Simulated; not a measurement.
## CeSb3: equation of state with PBE

The system is CeSb3.

```
Ce Sb
1.0
     4.77358    0.00000    0.00000
     0.00000    4.77358    0.00000
     0.00000    0.00000    4.77358
Ce Sb
1 3
Cartesian
  0.0000 0.0000 0.0000
  2.3868 2.3868 0.0000
  2.3868 0.0000 2.3868
  0.0000 2.3868 2.3868
```

The cell comes from a database or a generator and needn't be the stable form of this composition.

* Program: an electronic-structure code
* Task: equation of state
* Functional: PBE
* Potentials or basis: built-in PAW
* Cutoff: 420 eV
* Density cutoff: 1680 eV
* k mesh: 6 × 6 × 6
* Occupations: fermi-dirac, width 0.05 eV
* Spin: collinear spin, ferromagnetic start
* Starting moments: [1.0, 0.0, 0.0, 0.0] μB

The equilibrium volume is 27.02 Å³/atom and the bulk modulus is 61 GPa. The pressure derivative of the bulk modulus is 5.3 (rough: it moves with the points fitted).

Energy against volume, from the lowest point:
| volume (Å³/atom) | energy (meV/atom) |
| --- | --- |
| 25.562 | 16.71 |
| 26.106 | 6.23 |
| 26.650 | 0.84 |
| 27.194 | 0.00 |
| 27.738 | 3.24 |
| 28.282 | 9.98 |
| 28.826 | 19.76 |

All runs of the series together: 23 s on 2 threads of AMD EPYC 9B45 (Zen 5), with other jobs on the host.

Caveat: without U or exact exchange the f levels are misplaced, which can shift volumes. The state reached can hang on the start; a lower one may exist.
